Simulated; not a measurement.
# Sc3Te: a trial structure relaxed

Where does Sc3Te go from the start given, structure listed in a database for this formula (P6_3/mmc, No. 194)?

Program: an electronic-structure code. Level of theory: DFT PBE, scalar-relativistic, plane waves, PAW. These are calculated values, not measurements.

## 1. The starting structure

It takes space group P6_3/mmc (No. 194, hexagonal). Conventional cell: a = 6.362 Å, b = 6.362 Å, c = 5.104 Å, α = 90.00°, β = 90.00°, γ = 120.00°. Around Sc (site symmetry mm2) lie 4 Te at 3.14 to 3.18 Å and 8 Sc at 3.15 to 3.19 Å. Around Te (site symmetry -6m2) lie 12 Sc at 3.14 to 3.18 Å.

Structure file:

```cif
data_structure
_symmetry_space_group_name_H-M 'P 1'
_symmetry_Int_Tables_number 1
_cell_length_a 6.3617
_cell_length_b 6.3617
_cell_length_c 5.1044
_cell_angle_alpha 90.000
_cell_angle_beta 90.000
_cell_angle_gamma 120.000
_cell_volume 178.90
loop_
_atom_site_label
_atom_site_type_symbol
_atom_site_fract_x
_atom_site_fract_y
_atom_site_fract_z
_atom_site_occupancy
Sc1 Sc 0.33429 0.16715 0.75000 1
Sc2 Sc 0.83285 0.16715 0.75000 1
Sc3 Sc 0.83285 0.66571 0.75000 1
Sc4 Sc 0.66571 0.83285 0.25000 1
Sc5 Sc 0.16715 0.83285 0.25000 1
Sc6 Sc 0.16715 0.33429 0.25000 1
Te1 Te 0.66667 0.33333 0.25000 1
Te2 Te 0.33333 0.66667 0.75000 1
```

## 2. A first look at the start

Contents of input.yaml:

```yaml
crystal:
  lattice:
    - [6.3617000817, 0.0, 0.0]
    - [-3.1808500409, 5.509393882, 0.0]
    - [0.0, 0.0, 5.104363]
  atoms:
    - { symbol: Sc, position: [0.334293, 0.1671465, 0.75] }
    - { symbol: Sc, position: [0.8328535, 0.1671465, 0.75] }
    - { symbol: Sc, position: [0.8328535, 0.665707, 0.75] }
    - { symbol: Sc, position: [0.665707, 0.8328535, 0.25] }
    - { symbol: Sc, position: [0.1671465, 0.8328535, 0.25] }
    - { symbol: Sc, position: [0.1671465, 0.334293, 0.25] }
    - { symbol: Te, position: [0.66666667, 0.33333333, 0.25] }
    - { symbol: Te, position: [0.33333333, 0.66666667, 0.75] }
basis:
  ecutwfc: 420
kpoints:
  mp_grid: { grid: [3, 3, 4] }
hamiltonian:
  xc: pbe
scf:
  occupations: { method: gaussian, width: 0.1 }
  lower_state_search: "off"
output:
  forces: true
  stress: true
  eigenvalues: true
```

Run with:

```sh
$ dft run input.yaml --threads 1 --pin off --max-ram 2560MiB --backend cpu --events-out ev --progress --plain --runs-dir out
```

Output (excerpt; [...] marks lines left out):

```text
[...]
SCF converged after 7 iterations
Free energy (F): -26778.148420 eV
[...]
E sigma→0 (E₀):  -26778.124843 eV
Entropy (-TS):   -0.047153 eV (-5.894 meV/atom)
Fermi energy:    12.270136 eV
[...]
--- Forces (eV/Å), atoms counted from 1 ---
  atom   1  Sc     0.01648787     0.00951928     0.00000000
  atom   2  Sc    -0.01648787     0.00951928     0.00000000
  atom   3  Sc     0.00000000    -0.01903855    -0.00000000
  atom   4  Sc    -0.01648787    -0.00951928    -0.00000000
  atom   5  Sc     0.01648787    -0.00951928    -0.00000000
  atom   6  Sc    -0.00000000     0.01903855     0.00000000
  atom   7  Te    -0.00000000    -0.00000000    -0.00000000
  atom   8  Te     0.00000000     0.00000000     0.00000000
[...]
--- Stress (GPa, compression-positive) ---
        0.578104       0.000000       0.000000
        0.000000       0.578104       0.000000
        0.000000       0.000000      -0.293740
  P = ⅓ Tr σ = 0.2875 GPa (2.875 kbar)
--- Band table (eV; the first three rows and the last of 9) ---
[...]
```

Wall time 4 s (1 thread of AMD EPYC 9B14 (Zen 4), shared host); peak memory 0.5 GiB.

From the probe: pressure 0.3 GPa, largest force 0.02 eV/Å, gap on this mesh none (metal). The gap decides the next run's mesh: 6×6×8 points.

## 3. The relaxation

input.yaml: that of step 2 with these lines changed.

```diff
@@ -17,3 +17,3 @@
 kpoints:
-  mp_grid: { grid: [3, 3, 4] }
+  mp_grid: { grid: [6, 6, 8] }
 hamiltonian:
@@ -22,3 +22,2 @@
   occupations: { method: gaussian, width: 0.1 }
-  lower_state_search: "off"
 output:
@@ -27 +26,6 @@
   eigenvalues: true
+relax:
+  adjacent_minimum: "off"
+  f_tol: 0.01
+  max_steps: 80
+  cell: { stress_tol: 0.05 }
```

Run with:

```sh
$ dft run input.yaml --threads 1 --pin off --max-ram 2560MiB --backend cpu --events-out ev --progress --plain --runs-dir out
```

Output (excerpt; [...] marks lines left out):

```text
Warning: RAYON_NUM_THREADS=1 ignored (pool sized by the plan → 1); use --threads N
[...]
Pseudopotentials: kind: paw
Pseudopotential: Sc, paw, valence charge 11, recommended cutoff 420 eV (normal), Sc.paw
Pseudopotential: Te, paw, valence charge 16, recommended cutoff 420 eV (normal), Te.paw
Functional definition: PBE
[...]
Crystal: 8 atoms, lattice volume = 178.903 Å³
Basis set: ecut = 420 eV, 3485 PW (Γ), exchange–correlation on 90×90×72 points (8 copies of the dense FFT grid, shifted against one another)
Bands: 59, of which v1, the nominal top of the filled ones, is band 49 counted from 1 (48 counted from 0)
Symmetry: 24 space group operations
Space group: P63/mmc (ITA 194), of the structure as read, at distance tolerance 5.6e-5 Å
k-points: 35 of 288
[...]
SCF iter   1: F=—  HF=-26778.169463 eV  |F-HF|=—  |Δ(HF+E_count)|=         —  Δρ=5.29e-3  dr2=5.87e-2  ethr=1.77e-3  ⟨swp⟩=9.0  Hψ=8975  notcnv=0
[...]
--- Relaxed structure (3 steps of the walk, 3 accepted, 1 SCFs on fresh bases) ---
  F+E_penalty+E_count = -26778.15851227 eV   max|allowed force component| = 3.951e-6 eV/Å   (the final SCF, on the basis selected at the relaxed cell)
  cell:  # Å, volume = 179.3091 Å³
    - [6.367569694442457, 2.889415795199466e-11, -3.0804098019645545e-34]
    - [-3.1837848472462515, 5.514477115740636, -3.428867290475125e-35]
    - [-2.4715924385022287e-34, -1.7446534860015735e-34, 5.106510388143225]
  atoms:
    - { symbol: Sc, position: [0.33425736283378954, 0.16712868141689477, 0.75] }
    - { symbol: Sc, position: [0.832871318583105, 0.1671286814168948, 0.75] }
    - { symbol: Sc, position: [0.8328713185831051, 0.6657426371662105, 0.75] }
    - { symbol: Sc, position: [0.6657426371662104, 0.8328713185831051, 0.25] }
    - { symbol: Sc, position: [0.16712868141689471, 0.8328713185831051, 0.25] }
    - { symbol: Sc, position: [0.16712868141689474, 0.33425736283378954, 0.25] }
    - { symbol: Te, position: [0.6666666666666666, 0.3333333333333333, 0.25] }
    - { symbol: Te, position: [0.3333333333333333, 0.6666666666666665, 0.75] }
```

Run time: 61 s. Hardware: 1 thread of AMD EPYC 9B14 (Zen 4), shared host; peak memory 0.64 GiB.

Relaxation path:

```
step  E - E(step 1) (eV/cell)  largest force component (eV/Å)  pressure (GPa)  volume (Å³)
   1                   0.0000                          0.0006            0.14       178.90
   2                   0.0000                          0.0016           -0.09       179.55
   3                  -0.0001                          0.0000            0.00       179.31
   4                  -0.0002                          0.0000            0.00       179.31
```

Step 1 is the start. Step 4 repeats the geometry before it on a plane-wave basis chosen anew for that cell, so its energy need not be comparable with the rows above.

|  | before | after | change |
| --- | --- | --- | --- |
| a (Å) | 6.362 | 6.368 | +0.1 % |
| b (Å) | 6.362 | 6.368 | +0.1 % |
| c (Å) | 5.104 | 5.107 | 0.0 % |
| volume (Å³/atom) | 22.36 | 22.41 | +0.2 % |
| shortest distance (Å) | 3.141 | 3.143 | +0.1 % |
| space group (0.01 Å) | P6_3/mmc | P6_3/mmc | same |

The run keeps the 24 symmetry operations of the start, so it could not have lowered the symmetry.

## 4. Changed: structure, mixing.algorithm msr1, mixing.beta 0.3, spin_polarized true

Contents of input.yaml:

```yaml
crystal:
  lattice:
    - [6.3675696944, 0.0, 0.0]
    - [-3.1837848472, 5.5144771157, 0.0]
    - [0.0, 0.0, 5.1065103881]
  atoms:
    - { symbol: Sc, position: [0.3342573628, 0.1671286814, 0.75] }
    - { symbol: Sc, position: [0.8328713186, 0.1671286814, 0.75] }
    - { symbol: Sc, position: [0.8328713186, 0.6657426372, 0.75] }
    - { symbol: Sc, position: [0.6657426372, 0.8328713186, 0.25] }
    - { symbol: Sc, position: [0.1671286814, 0.8328713186, 0.25] }
    - { symbol: Sc, position: [0.1671286814, 0.3342573628, 0.25] }
    - { symbol: Te, position: [0.6666666667, 0.3333333333, 0.25] }
    - { symbol: Te, position: [0.3333333333, 0.6666666667, 0.75] }
basis:
  ecutwfc: 420
kpoints:
  mp_grid: { grid: [6, 6, 8] }
hamiltonian:
  xc: pbe
scf:
  occupations: { method: gaussian, width: 0.1 }
  mixing: { algorithm: msr1, beta: 0.3 }
output:
  forces: true
  eigenvalues: true
  stress: true
magnetization:
  spin_polarized: true
```

Run with:

```sh
$ dft run input.yaml --threads 1 --pin off --max-ram 2560MiB --backend cpu --events-out ev --progress --plain --runs-dir out
```

Output (excerpt; [...] marks lines left out):

```text
Warning: RAYON_NUM_THREADS=1 ignored (pool sized by the plan → 1); use --threads N
band count auto-derived: 60 (N_el = 98.0; filled up to band 49; 59 by the electrons, moments and atoms)
[...]
Pseudopotentials: kind: paw
Pseudopotential: Sc, paw, valence charge 11, recommended cutoff 420 eV (normal), Sc.paw
Pseudopotential: Te, paw, valence charge 16, recommended cutoff 420 eV (normal), Te.paw
Functional definition: PBE
[...]
Crystal: 8 atoms, lattice volume = 179.309 Å³
Basis set: ecut = 420 eV, 3485 PW (Γ), exchange–correlation on 90×90×72 points (8 copies of the dense FFT grid, shifted against one another)
Bands: 60, of which v1, the nominal top of the filled ones, is band 49 counted from 1 (48 counted from 0)
Symmetry: 24 space group operations
Space group: P63/mmc (ITA 194), of the structure as read, at distance tolerance 5.6e-5 Å
k-points: 35 of 288
[...]
Spin contamination: 0.0000 ħ² per cell (⟨S²⟩ above its minimum at these occupations)
[...]
Free energy (F): -26778.158512 eV
[...]
E sigma→0 (E₀):  -26778.135486 eV
Entropy (-TS):   -0.046052 eV (-5.756 meV/atom)
Fermi energy:    12.254979 eV
[...]
--- Forces (eV/Å), atoms counted from 1 ---
  atom   1  Sc     0.00002107     0.00001216     0.00000000
  atom   2  Sc    -0.00002107     0.00001216     0.00000000
  atom   3  Sc    -0.00000000    -0.00002433    -0.00000000
  atom   4  Sc    -0.00002107    -0.00001216    -0.00000000
  atom   5  Sc     0.00002107    -0.00001216     0.00000000
  atom   6  Sc     0.00000000     0.00002433     0.00000000
  atom   7  Te    -0.00000000     0.00000000    -0.00000000
  atom   8  Te     0.00000000    -0.00000000     0.00000000
[...]
--- Stress (GPa, compression-positive) ---
       -0.000253      -0.000000       0.000000
       -0.000000      -0.000253       0.000000
        0.000000       0.000000      -0.001223
  P = ⅓ Tr σ = -0.0006 GPa (-0.006 kbar)
--- Band table (eV; the first three rows and the last of 70) ---
[...]
```

It took 47 s on 1 thread of AMD EPYC 9B14 (Zen 4), shared host; peak memory 0.87 GiB.

| run | ending | energy change | pressure (GPa) | gap (eV) | force (eV/Å) | cycles | time |
| --- | --- | --- | --- | --- | --- | --- | --- |
| step 3 | converged | 0 | 0.0 | 0.00 | 0.00 | - | 61 s |
| variant | converged | 0.0 meV/atom | 0.0 | 0.00 | 0.00 | 14 | 47 s |


## 5. Results

Formation energies count from the elements, computed with the same settings in runs not shown here.

```
                          quantity                                                                       value
                              cell  a = 6.368 Å, b = 6.368 Å, c = 5.107 Å, α = 90.00°, β = 90.00°, γ = 120.00°
                       space group                                                          P6_3/mmc (No. 194)
                            volume                                                               22.41 Å³/atom
                   gap on the mesh                                                                none (metal)
formation energy from the elements                                                              -0.420 eV/atom
```

**Reading.** The space group stayed P6_3/mmc, and from the first guess the volume went from 22.36 to 22.41 Å³/atom. With -0.42 eV/atom it lies under the elements, which doesn't yet make it stable against other compounds of them. Spin-orbit coupling is left out for Te.
